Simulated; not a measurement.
CuCl2 under changes of volume

One of the cells (46.505 Å³/atom); the others are scaled copies at fixed shape and fractional positions:

```xyz
3
Lattice="-2.2549 2.2549 6.8599 2.2549 -2.2549 6.8599 2.2549 2.2549 -6.8599" Properties=species:S:1:pos:R:3 pbc="T T T"
Cu    0.0000    0.0000    0.0000
Cl    2.2549    0.0000    0.0000
Cl    0.0000    2.2549    0.0000
```

Measurements of this composition are mostly on another form, of space group No. 12.

| Item | Value |
| --- | --- |
| Program | unnamed code |
| Functional | PBEsol |
| Potentials or basis | built-in PAW |
| Cutoff | 420 eV (not typed: the program's choice for these potentials) |
| k mesh | 8 × 8 × 8 |
| Occupations | fermi-dirac, width 0.05 eV |
| Spin | no spin polarisation |

```csv
volume (Å³/atom),energy over the lowest point (meV/atom),pressure (GPa)
43.714,?,?
44.644,0.00,0.0
45.574,1.37,-0.5
46.505,5.43,-0.9
47.435,11.89,-1.3
48.365,20.46,-1.6
49.295,30.90,-1.9
```

Task: What does the run at 43.714 Å³/atom give?

Result: Energy over the lowest point 1.69 meV/atom; pressure 0.6 GPa.

Worked out: A Birch-Murnaghan fit of order 3 (a polynomial in V^(-2/3)) to the other rows has its minimum at 44.67 Å³/atom with B0 = V·E''(V) = 25 GPa and B' = 4.8 at fixed shape and positions, which overstates the stiffness. It gives 1.68 meV/atom at 43.714 Å³/atom, against the run's 1.69, and -dE/dV = 0.6 GPa, against 0.6.

Energies are extrapolated to zero smearing.

Caveats: an odd number of electrons without spin polarisation forces a metal; a magnetic or distorted state may lie lower; the run has no spin polarisation; the PAW data sets come from PBE, with cores solved anew for the run's functional, which leaves a small shift of forces and pressure.

Time and hardware: 7 timed runs behind this (PBEsol single point; inputs of 3 atoms) needed 5.5 to 9.2 s of wall time each (median 6.6 s), on one thread of Intel Xeon at 2.3 GHz. Launch command: `dft run input.yaml --threads 1 --pin off --max-ram 3584MiB --backend cpu --events-out ev --progress --plain --runs-dir out`. The hosts were shared, and the program was a development build.
